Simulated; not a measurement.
# InH₃+ (doublet): B3LYP, r2SCAN0, wB97M-V over a scan of the angle H3–In1–H4, def2-SVP, part 2 of 2

Gaussian basis; def2-SVP, all electrons in the functionals. The steps go on from the part before.

**16. r2SCAN0, 174.7°**

in.yaml reads:

```yaml
crystal:
  periodic: [false, false, false]
  atoms:
    - {symbol: In, position_ang: [0.000000, -0.018790, 0.000553]}
    - {symbol: H, position_ang: [0.000000, 2.333049, -0.068435]}
    - {symbol: H, position_ang: [0.000000, -0.144290, -1.663229]}
    - {symbol: H, position_ang: [0.000000, -0.048336, 1.668675]}
basis:
  gaussian: {orbitals: def2-SVP}
total_charge: 1
magnetization: {spin_polarized: true, initial_magnetization: 1}
hamiltonian: {xc: {name: r2SCAN0}}
```

The run is started by

```
$ dft run in.yaml --threads 1 --pin off --events-out ev --progress --plain --max-ram 2393MiB
```

What it wrote, shortened:

```text
Functional definition: r2SCAN0
  name "r2SCAN0"
  cite "Bursch, Neugebauer, Ehlert & Grimme, J. Chem. Phys. 156, 134105 (2022) doi:10.1063/5.0086040"
  cite "Furness, Kaplan, Ning, Perdew & Sun, J. Phys. Chem. Lett. 11, 8208 (2020) doi:10.1021/acs.jpclett.0c02405"
  cite "Furness, Kaplan, Ning, Perdew & Sun, J. Phys. Chem. Lett. 11, 9248 (2020) doi:10.1021/acs.jpclett.0c03077"
  parent r2scan
[...]
492 factors; integrals over basis functions are off by at most 6.8e-4 eV
[...]
mean field -5212.64696310 eV, -191.5612426350 hartree, gradient 2.5e-5 eV, S^2 0.752021; 0 other end points of the search recorded, 0 dependent functions left out
reference -5212.64697476 eV, -191.5612430633 hartree; 12, 11 occupied and 29, 30 virtual orbitals, 492 factors
Total energy: -5212.64697476 eV, -191.5612430633 hartree
```

Run time: 2.1 s. Hardware: 1 thread of Arm Neoverse V2, shared host.

From the report: ⟨S²⟩ of the determinant 0.752 (pure doublet: 0.75).

**17. r2SCAN0, 180.0°**

in.yaml reads:

```yaml
crystal:
  periodic: [false, false, false]
  atoms:
    - {symbol: In, position_ang: [0.000000, -0.020116, 0.000591]}
    - {symbol: H, position_ang: [0.000000, 2.331723, -0.068397]}
    - {symbol: H, position_ang: [0.000000, -0.068144, -1.667226]}
    - {symbol: H, position_ang: [0.000000, 0.027908, 1.668283]}
basis:
  gaussian: {orbitals: def2-SVP}
total_charge: 1
magnetization: {spin_polarized: true, initial_magnetization: 1}
hamiltonian: {xc: {name: r2SCAN0}}
```

Same command.

What it wrote, shortened:

```text
Functional definition: r2SCAN0
  name "r2SCAN0"
  cite "Bursch, Neugebauer, Ehlert & Grimme, J. Chem. Phys. 156, 134105 (2022) doi:10.1063/5.0086040"
  cite "Furness, Kaplan, Ning, Perdew & Sun, J. Phys. Chem. Lett. 11, 8208 (2020) doi:10.1021/acs.jpclett.0c02405"
  cite "Furness, Kaplan, Ning, Perdew & Sun, J. Phys. Chem. Lett. 11, 9248 (2020) doi:10.1021/acs.jpclett.0c03077"
  parent r2scan
[...]
492 factors; integrals over basis functions are off by at most 6.8e-4 eV
[...]
mean field -5212.63873812 eV, -191.5609403723 hartree, gradient 2.8e-5 eV, S^2 0.752009; 0 other end points of the search recorded, 0 dependent functions left out
reference -5212.63874979 eV, -191.5609408013 hartree; 12, 11 occupied and 29, 30 virtual orbitals, 492 factors
Total energy: -5212.63874979 eV, -191.5609408013 hartree
```

Wall time 2.1 s (1 thread of Arm Neoverse V2, shared host).

From the report: ⟨S²⟩ of the determinant 0.752 (pure doublet: 0.75).

From 174.7°: +0.008 eV.

**18. wB97M-V, 67.2°**

in.yaml reads:

```yaml
crystal:
  periodic: [false, false, false]
  atoms:
    - {symbol: In, position_ang: [0.000000, 0.003647, -0.000094]}
    - {symbol: H, position_ang: [0.000000, 2.355486, -0.069082]}
    - {symbol: H, position_ang: [0.000000, -1.412092, -0.883046]}
    - {symbol: H, position_ang: [0.000000, -1.358833, 0.962794]}
basis:
  gaussian: {orbitals: def2-SVP}
total_charge: 1
magnetization: {spin_polarized: true, initial_magnetization: 1}
hamiltonian: {xc: {name: wB97M-V}}
output: {forces: true, orbitals: {seedname: orbitals}}
```

Launched as before.

What it wrote, shortened:

```text
Functional definition: wB97M-V
  name "wB97M-V"
  cite "Mardirossian & Head-Gordon, J. Chem. Phys. 144, 214110 (2016) doi:10.1063/1.4952647"
  cite "Becke, J. Chem. Phys. 107, 8554 (1997) doi:10.1063/1.475007"
  cite "Vydrov & Van Voorhis, J. Chem. Phys. 133, 244103 (2010) doi:10.1063/1.3521275"
  # Of w^i u^j: cxij and so on, Table III.
[...]
  gx(w, u) = 1 - cx + cx01*u + cx10*w
  gss(w, u) = css00 + css04*u^4 + css10*w + css20*w^2 + css43*w^4*u^3
  gos(w, u) = cos00 + cos10*w + (cos20 + cos21*u)*w^2 + (cos60 + cos61*u)*w^6
[...]
      + integral(e_c_pw_mod_opposite_spin*gos(b97_w_opposite, b97_u_opposite)) + vv10(b, c)
492 factors; integrals over basis functions are off by at most 1.3e-3 eV
146 factors; integrals over basis functions are off by at most 1.1e-5 eV
[...]
mean field -5207.78020632 eV, -191.3823926222 hartree, gradient 2.0e-5 eV, S^2 0.802112; 2 other end points of the search recorded, 0 dependent functions left out
[...]
reference -5207.78025339 eV, -191.3823943517 hartree; 12, 11 occupied and 29, 30 virtual orbitals, 492 factors
Total energy: -5207.78025339 eV, -191.3823943517 hartree
Atom 0 at     0.000000     0.003647    -0.000094 Å, force    -0.000000     5.849871    -0.170451 eV/Å
Atom 1 at     0.000000     2.355486    -0.069082 Å, force     0.000000    -3.006755     0.088320 eV/Å
Atom 2 at     0.000000    -1.412092    -0.883046 Å, force     0.000000    -1.452371    -1.030144 eV/Å
Atom 3 at     0.000000    -1.358833     0.962794 Å, force    -0.000000    -1.390746     1.112275 eV/Å
Dipole moment:     0.000000    -0.139389     0.004023 e Å
```

Wall time 7 s (1 thread of Arm Neoverse V2, shared host).

From the report: ⟨S²⟩ of the determinant 0.802 (pure doublet: 0.75).

**19. wB97M-V, 92.0°**

in.yaml reads:

```yaml
crystal:
  periodic: [false, false, false]
  atoms:
    - {symbol: In, position_ang: [0.000000, -0.000298, 0.000020]}
    - {symbol: H, position_ang: [0.000000, 2.351541, -0.068968]}
    - {symbol: H, position_ang: [0.000000, -1.193409, -1.166344]}
    - {symbol: H, position_ang: [0.000000, -1.124228, 1.233018]}
basis:
  gaussian: {orbitals: def2-SVP}
total_charge: 1
magnetization: {spin_polarized: true, initial_magnetization: 1}
hamiltonian: {xc: {name: wB97M-V}}
output: {forces: true, orbitals: {seedname: orbitals}}
```

Same command.

What it wrote, shortened:

```text
Functional definition: wB97M-V
  name "wB97M-V"
  cite "Mardirossian & Head-Gordon, J. Chem. Phys. 144, 214110 (2016) doi:10.1063/1.4952647"
  cite "Becke, J. Chem. Phys. 107, 8554 (1997) doi:10.1063/1.475007"
  cite "Vydrov & Van Voorhis, J. Chem. Phys. 133, 244103 (2010) doi:10.1063/1.3521275"
  # Of w^i u^j: cxij and so on, Table III.
[...]
  gx(w, u) = 1 - cx + cx01*u + cx10*w
  gss(w, u) = css00 + css04*u^4 + css10*w + css20*w^2 + css43*w^4*u^3
  gos(w, u) = cos00 + cos10*w + (cos20 + cos21*u)*w^2 + (cos60 + cos61*u)*w^6
[...]
      + integral(e_c_pw_mod_opposite_spin*gos(b97_w_opposite, b97_u_opposite)) + vv10(b, c)
492 factors; integrals over basis functions are off by at most 6.8e-4 eV
146 factors; integrals over basis functions are off by at most 1.3e-5 eV
[...]
mean field -5207.84511420 eV, -191.3847779425 hartree, gradient 8.7e-7 eV, S^2 0.754143; 2 other end points of the search recorded, 0 dependent functions left out
[...]
reference -5207.84516183 eV, -191.3847796930 hartree; 12, 11 occupied and 29, 30 virtual orbitals, 492 factors
Total energy: -5207.84516183 eV, -191.3847796930 hartree
Atom 0 at     0.000000    -0.000298     0.000020 Å, force    -0.000000    -0.784449     0.024621 eV/Å
Atom 1 at     0.000000     2.351541    -0.068968 Å, force     0.000000    -0.251273     0.006373 eV/Å
Atom 2 at     0.000000    -1.193409    -1.166344 Å, force     0.000000     0.463728    -1.906604 eV/Å
Atom 3 at     0.000000    -1.124228     1.233018 Å, force    -0.000000     0.571993     1.875610 eV/Å
Dipole moment:    -0.000000     0.703813    -0.020731 e Å
```

It took 13 s on 1 thread of Arm Neoverse V2, shared host.

From the report: ⟨S²⟩ of the determinant 0.754 (pure doublet: 0.75).

**20. wB97M-V, 101.6°**

in.yaml reads:

```yaml
crystal:
  periodic: [false, false, false]
  atoms:
    - {symbol: In, position_ang: [0.000000, -0.002084, 0.000072]}
    - {symbol: H, position_ang: [0.000000, 2.349755, -0.068916]}
    - {symbol: H, position_ang: [0.000000, -1.093413, -1.262039]}
    - {symbol: H, position_ang: [0.000000, -1.018899, 1.322793]}
basis:
  gaussian: {orbitals: def2-SVP}
total_charge: 1
magnetization: {spin_polarized: true, initial_magnetization: 1}
hamiltonian: {xc: {name: wB97M-V}}
output: {forces: true, orbitals: {seedname: orbitals}}
```

Launched as before.

What it wrote, shortened:

```text
Functional definition: wB97M-V
  name "wB97M-V"
  cite "Mardirossian & Head-Gordon, J. Chem. Phys. 144, 214110 (2016) doi:10.1063/1.4952647"
  cite "Becke, J. Chem. Phys. 107, 8554 (1997) doi:10.1063/1.475007"
  cite "Vydrov & Van Voorhis, J. Chem. Phys. 133, 244103 (2010) doi:10.1063/1.3521275"
  # Of w^i u^j: cxij and so on, Table III.
[...]
  gx(w, u) = 1 - cx + cx01*u + cx10*w
  gss(w, u) = css00 + css04*u^4 + css10*w + css20*w^2 + css43*w^4*u^3
  gos(w, u) = cos00 + cos10*w + (cos20 + cos21*u)*w^2 + (cos60 + cos61*u)*w^6
[...]
      + integral(e_c_pw_mod_opposite_spin*gos(b97_w_opposite, b97_u_opposite)) + vv10(b, c)
492 factors; integrals over basis functions are off by at most 6.8e-4 eV
146 factors; integrals over basis functions are off by at most 1.3e-5 eV
[...]
mean field -5208.27607882 eV, -191.4006156004 hartree, gradient 2.2e-5 eV, S^2 0.753653; 2 other end points of the search recorded, 0 dependent functions left out
[...]
reference -5208.27612680 eV, -191.4006173635 hartree; 12, 11 occupied and 29, 30 virtual orbitals, 492 factors
Total energy: -5208.27612680 eV, -191.4006173635 hartree
Atom 0 at     0.000000    -0.002084     0.000072 Å, force    -0.000000    -0.895811     0.025247 eV/Å
Atom 1 at     0.000000     2.349755    -0.068916 Å, force     0.000000    -0.223418     0.006285 eV/Å
Atom 2 at     0.000000    -1.093413    -1.262039 Å, force    -0.000000     0.515642    -1.558822 eV/Å
Atom 3 at     0.000000    -1.018899     1.322793 Å, force     0.000000     0.603587     1.527290 eV/Å
Dipole moment:    -0.000000     0.645377    -0.018817 e Å
```

Wall time 6.5 s (1 thread of Arm Neoverse V2, shared host).

From the report: ⟨S²⟩ of the determinant 0.754 (pure doublet: 0.75).

**21. wB97M-V, 123.1°**

in.yaml reads:

```yaml
crystal:
  periodic: [false, false, false]
  atoms:
    - {symbol: In, position_ang: [0.000000, -0.006525, 0.000200]}
    - {symbol: H, position_ang: [0.000000, 2.345314, -0.068788]}
    - {symbol: H, position_ang: [0.000000, -0.843287, -1.443321]}
    - {symbol: H, position_ang: [0.000000, -0.758775, 1.489368]}
basis:
  gaussian: {orbitals: def2-SVP}
total_charge: 1
magnetization: {spin_polarized: true, initial_magnetization: 1}
hamiltonian: {xc: {name: wB97M-V}}
output: {forces: true, orbitals: {seedname: orbitals}}
```

The command is unchanged.

What it wrote, shortened:

```text
Functional definition: wB97M-V
  name "wB97M-V"
  cite "Mardirossian & Head-Gordon, J. Chem. Phys. 144, 214110 (2016) doi:10.1063/1.4952647"
  cite "Becke, J. Chem. Phys. 107, 8554 (1997) doi:10.1063/1.475007"
  cite "Vydrov & Van Voorhis, J. Chem. Phys. 133, 244103 (2010) doi:10.1063/1.3521275"
  # Of w^i u^j: cxij and so on, Table III.
[...]
  gx(w, u) = 1 - cx + cx01*u + cx10*w
  gss(w, u) = css00 + css04*u^4 + css10*w + css20*w^2 + css43*w^4*u^3
  gos(w, u) = cos00 + cos10*w + (cos20 + cos21*u)*w^2 + (cos60 + cos61*u)*w^6
[...]
      + integral(e_c_pw_mod_opposite_spin*gos(b97_w_opposite, b97_u_opposite)) + vv10(b, c)
492 factors; integrals over basis functions are off by at most 6.8e-4 eV
146 factors; integrals over basis functions are off by at most 1.2e-5 eV
[...]
mean field -5209.01195782 eV, -191.4276586548 hartree, gradient 5.9e-5 eV, S^2 0.752729; 0 other end points of the search recorded, 0 dependent functions left out
[...]
reference -5209.01200659 eV, -191.4276604472 hartree; 12, 11 occupied and 29, 30 virtual orbitals, 492 factors
Total energy: -5209.01200659 eV, -191.4276604472 hartree
Atom 0 at     0.000000    -0.006525     0.000200 Å, force    -0.000000    -1.051172     0.028853 eV/Å
Atom 1 at     0.000000     2.345314    -0.068788 Å, force     0.000000    -0.154579     0.004488 eV/Å
Atom 2 at     0.000000    -0.843287    -1.443321 Å, force    -0.000000     0.576929    -0.930590 eV/Å
Atom 3 at     0.000000    -0.758775     1.489368 Å, force    -0.000000     0.628822     0.897250 eV/Å
Dipole moment:    -0.000000     0.508380    -0.014794 e Å
```

Wall time 6 s (1 thread of Arm Neoverse V2, shared host).

From the report: ⟨S²⟩ of the determinant 0.753 (pure doublet: 0.75).

**22. wB97M-V, 138.2°**

in.yaml reads:

```yaml
crystal:
  periodic: [false, false, false]
  atoms:
    - {symbol: In, position_ang: [0.000000, -0.009938, 0.000298]}
    - {symbol: H, position_ang: [0.000000, 2.341901, -0.068690]}
    - {symbol: H, position_ang: [0.000000, -0.649780, -1.540651]}
    - {symbol: H, position_ang: [0.000000, -0.560003, 1.575396]}
basis:
  gaussian: {orbitals: def2-SVP}
total_charge: 1
magnetization: {spin_polarized: true, initial_magnetization: 1}
hamiltonian: {xc: {name: wB97M-V}}
output: {orbitals: {seedname: orbitals}}
```

The command is unchanged.

What it wrote, shortened:

```text
Functional definition: wB97M-V
  name "wB97M-V"
  cite "Mardirossian & Head-Gordon, J. Chem. Phys. 144, 214110 (2016) doi:10.1063/1.4952647"
  cite "Becke, J. Chem. Phys. 107, 8554 (1997) doi:10.1063/1.475007"
  cite "Vydrov & Van Voorhis, J. Chem. Phys. 133, 244103 (2010) doi:10.1063/1.3521275"
  # Of w^i u^j: cxij and so on, Table III.
[...]
  gx(w, u) = 1 - cx + cx01*u + cx10*w
  gss(w, u) = css00 + css04*u^4 + css10*w + css20*w^2 + css43*w^4*u^3
  gos(w, u) = cos00 + cos10*w + (cos20 + cos21*u)*w^2 + (cos60 + cos61*u)*w^6
[...]
      + integral(e_c_pw_mod_opposite_spin*gos(b97_w_opposite, b97_u_opposite)) + vv10(b, c)
492 factors; integrals over basis functions are off by at most 6.8e-4 eV
146 factors; integrals over basis functions are off by at most 1.2e-5 eV
[...]
mean field -5209.37766431 eV, -191.4410981204 hartree, gradient 5.0e-5 eV, S^2 0.752214; 0 other end points of the search recorded, 0 dependent functions left out
reference -5209.37771344 eV, -191.4410999258 hartree; 12, 11 occupied and 29, 30 virtual orbitals, 492 factors
Total energy: -5209.37771344 eV, -191.4410999258 hartree
```

Run time: 4.6 s. Hardware: 1 thread of Arm Neoverse V2, shared host.

From the report: ⟨S²⟩ of the determinant 0.752 (pure doublet: 0.75).

**23. wB97M-V, 159.8°**

in.yaml reads:

```yaml
crystal:
  periodic: [false, false, false]
  atoms:
    - {symbol: In, position_ang: [0.000000, -0.015113, 0.000447]}
    - {symbol: H, position_ang: [0.000000, 2.336726, -0.068541]}
    - {symbol: H, position_ang: [0.000000, -0.354876, -1.633102]}
    - {symbol: H, position_ang: [0.000000, -0.260291, 1.650717]}
basis:
  gaussian: {orbitals: def2-SVP}
total_charge: 1
magnetization: {spin_polarized: true, initial_magnetization: 1}
hamiltonian: {xc: {name: wB97M-V}}
output: {forces: true, orbitals: {seedname: orbitals}}
```

Same command.

What it wrote, shortened:

```text
Functional definition: wB97M-V
  name "wB97M-V"
  cite "Mardirossian & Head-Gordon, J. Chem. Phys. 144, 214110 (2016) doi:10.1063/1.4952647"
  cite "Becke, J. Chem. Phys. 107, 8554 (1997) doi:10.1063/1.475007"
  cite "Vydrov & Van Voorhis, J. Chem. Phys. 133, 244103 (2010) doi:10.1063/1.3521275"
  # Of w^i u^j: cxij and so on, Table III.
[...]
  gx(w, u) = 1 - cx + cx01*u + cx10*w
  gss(w, u) = css00 + css04*u^4 + css10*w + css20*w^2 + css43*w^4*u^3
  gos(w, u) = cos00 + cos10*w + (cos20 + cos21*u)*w^2 + (cos60 + cos61*u)*w^6
[...]
      + integral(e_c_pw_mod_opposite_spin*gos(b97_w_opposite, b97_u_opposite)) + vv10(b, c)
492 factors; integrals over basis functions are off by at most 6.8e-4 eV
146 factors; integrals over basis functions are off by at most 1.2e-5 eV
[...]
mean field -5209.69240129 eV, -191.4526644910 hartree, gradient 3.9e-5 eV, S^2 0.751651; 0 other end points of the search recorded, 0 dependent functions left out
[...]
reference -5209.69245022 eV, -191.4526662893 hartree; 12, 11 occupied and 29, 30 virtual orbitals, 492 factors
Total energy: -5209.69245022 eV, -191.4526662893 hartree
Atom 0 at     0.000000    -0.015113     0.000447 Å, force    -0.000000    -0.540631     0.013824 eV/Å
Atom 1 at     0.000000     2.336726    -0.068541 Å, force     0.000000    -0.009617     0.000357 eV/Å
Atom 2 at     0.000000    -0.354876    -1.633102 Å, force     0.000000     0.271304    -0.142651 eV/Å
Atom 3 at     0.000000    -0.260291     1.650717 Å, force    -0.000000     0.278944     0.128470 eV/Å
Dipole moment:    -0.000000     0.277445    -0.008098 e Å
```

It took 5.5 s on 1 thread of Arm Neoverse V2, shared host.

From the report: ⟨S²⟩ of the determinant 0.752 (pure doublet: 0.75).

**24. wB97M-V, 174.7°**

in.yaml reads:

```yaml
crystal:
  periodic: [false, false, false]
  atoms:
    - {symbol: In, position_ang: [0.000000, -0.018790, 0.000553]}
    - {symbol: H, position_ang: [0.000000, 2.333049, -0.068435]}
    - {symbol: H, position_ang: [0.000000, -0.144290, -1.663229]}
    - {symbol: H, position_ang: [0.000000, -0.048336, 1.668675]}
basis:
  gaussian: {orbitals: def2-SVP}
total_charge: 1
magnetization: {spin_polarized: true, initial_magnetization: 1}
hamiltonian: {xc: {name: wB97M-V}}
output: {forces: true, orbitals: {seedname: orbitals}}
```

The command is unchanged.

What it wrote, shortened:

```text
Functional definition: wB97M-V
  name "wB97M-V"
  cite "Mardirossian & Head-Gordon, J. Chem. Phys. 144, 214110 (2016) doi:10.1063/1.4952647"
  cite "Becke, J. Chem. Phys. 107, 8554 (1997) doi:10.1063/1.475007"
  cite "Vydrov & Van Voorhis, J. Chem. Phys. 133, 244103 (2010) doi:10.1063/1.3521275"
  # Of w^i u^j: cxij and so on, Table III.
[...]
  gx(w, u) = 1 - cx + cx01*u + cx10*w
  gss(w, u) = css00 + css04*u^4 + css10*w + css20*w^2 + css43*w^4*u^3
  gos(w, u) = cos00 + cos10*w + (cos20 + cos21*u)*w^2 + (cos60 + cos61*u)*w^6
[...]
      + integral(e_c_pw_mod_opposite_spin*gos(b97_w_opposite, b97_u_opposite)) + vv10(b, c)
492 factors; integrals over basis functions are off by at most 6.8e-4 eV
145 factors; integrals over basis functions are off by at most 1.3e-5 eV
[...]
mean field -5209.75461798 eV, -191.4549509121 hartree, gradient 3.1e-5 eV, S^2 0.751394; 0 other end points of the search recorded, 0 dependent functions left out
[...]
reference -5209.75466662 eV, -191.4549526998 hartree; 12, 11 occupied and 29, 30 virtual orbitals, 492 factors
Total energy: -5209.75466662 eV, -191.4549526998 hartree
Atom 0 at     0.000000    -0.018790     0.000553 Å, force     0.000000    -0.035678    -0.000741 eV/Å
Atom 1 at     0.000000     2.333049    -0.068435 Å, force    -0.000000     0.057443    -0.001567 eV/Å
Atom 2 at     0.000000    -0.144290    -1.663229 Å, force    -0.000000    -0.011267    -0.010675 eV/Å
Atom 3 at     0.000000    -0.048336     1.668675 Å, force     0.000000    -0.010498     0.012983 eV/Å
Dipole moment:    -0.000000     0.189767    -0.005562 e Å
```

Run time: 6 s. Hardware: 1 thread of Arm Neoverse V2, shared host.

From the report: ⟨S²⟩ of the determinant 0.751 (pure doublet: 0.75).

**25. wB97M-V, 180.0°**

in.yaml reads:

```yaml
crystal:
  periodic: [false, false, false]
  atoms:
    - {symbol: In, position_ang: [0.000000, -0.020116, 0.000591]}
    - {symbol: H, position_ang: [0.000000, 2.331723, -0.068397]}
    - {symbol: H, position_ang: [0.000000, -0.068144, -1.667226]}
    - {symbol: H, position_ang: [0.000000, 0.027908, 1.668283]}
basis:
  gaussian: {orbitals: def2-SVP}
total_charge: 1
magnetization: {spin_polarized: true, initial_magnetization: 1}
hamiltonian: {xc: {name: wB97M-V}}
output: {forces: true, orbitals: {seedname: orbitals}}
```

The command is unchanged.

What it wrote, shortened:

```text
Functional definition: wB97M-V
  name "wB97M-V"
  cite "Mardirossian & Head-Gordon, J. Chem. Phys. 144, 214110 (2016) doi:10.1063/1.4952647"
  cite "Becke, J. Chem. Phys. 107, 8554 (1997) doi:10.1063/1.475007"
  cite "Vydrov & Van Voorhis, J. Chem. Phys. 133, 244103 (2010) doi:10.1063/1.3521275"
  # Of w^i u^j: cxij and so on, Table III.
[...]
  gx(w, u) = 1 - cx + cx01*u + cx10*w
  gss(w, u) = css00 + css04*u^4 + css10*w + css20*w^2 + css43*w^4*u^3
  gos(w, u) = cos00 + cos10*w + (cos20 + cos21*u)*w^2 + (cos60 + cos61*u)*w^6
[...]
      + integral(e_c_pw_mod_opposite_spin*gos(b97_w_opposite, b97_u_opposite)) + vv10(b, c)
492 factors; integrals over basis functions are off by at most 6.8e-4 eV
145 factors; integrals over basis functions are off by at most 1.3e-5 eV
[...]
mean field -5209.74431315 eV, -191.4545722167 hartree, gradient 7.9e-5 eV, S^2 0.751333; 0 other end points of the search recorded, 0 dependent functions left out
[...]
reference -5209.74436169 eV, -191.4545740006 hartree; 12, 11 occupied and 29, 30 virtual orbitals, 492 factors
Total energy: -5209.74436169 eV, -191.4545740006 hartree
Atom 0 at     0.000000    -0.020116     0.000591 Å, force     0.000000     0.162858    -0.006461 eV/Å
Atom 1 at     0.000000     2.331723    -0.068397 Å, force    -0.000000     0.082057    -0.002272 eV/Å
Atom 2 at     0.000000    -0.068144    -1.667226 Å, force    -0.000000    -0.122752    -0.002708 eV/Å
Atom 3 at     0.000000     0.027908     1.668283 Å, force     0.000000    -0.122164     0.011440 eV/Å
Dipole moment:    -0.000000     0.159458    -0.004686 e Å
```

It took 6 s on 1 thread of Arm Neoverse V2, shared host.

From the report: ⟨S²⟩ of the determinant 0.751 (pure doublet: 0.75).

From 174.7°: +0.010 eV.

**26. The comparison**

The yardstick is full CI for this spin, exact in this basis with these frozen cores. It comes from earlier runs at the same points. Energies in eV, counted from 174.7°; blanks weren't run or aren't comparable.

```
  level  67.2°  92.0°  101.6°  123.1°  138.2°  159.8°  174.7°  180.0°
    FCI  1.875  1.856   1.443   0.732   0.375   0.064   0.000   0.008
  B3LYP  1.826  1.852   1.483   0.750   0.384   0.065   0.000   0.010
r2SCAN0  1.848  1.889   1.541   0.784   0.404   0.071   0.000   0.008
wB97M-V  1.974  1.910   1.479   0.743   0.377   0.062   0.000   0.010
```

Largest miss and mean time a point (FCI took 6.3 s a point; shared hosts):

```
  level  largest miss (eV)   where  time a point
  B3LYP             -0.048   67.2°         1.8 s
r2SCAN0             +0.097  101.6°         3.2 s
wB97M-V             +0.099   67.2°         6.8 s
```

**27. Summary of results**

The summary covers parts 1 to 2.

```
             quantity               value
span of the FCI curve            1.875 eV
  largest miss, B3LYP   -0.048 eV (67.2°)
largest miss, r2SCAN0  +0.097 eV (101.6°)
largest miss, wB97M-V   +0.099 eV (67.2°)
```

In words: Of the functionals, B3LYP keep the smallest largest miss at the points compared (at most 0.048 eV) and wB97M-V strays most (0.099 eV, at 67.2°). Functionals and the yardstick converge differently with the basis, so part of each miss in def2-SVP is the basis.
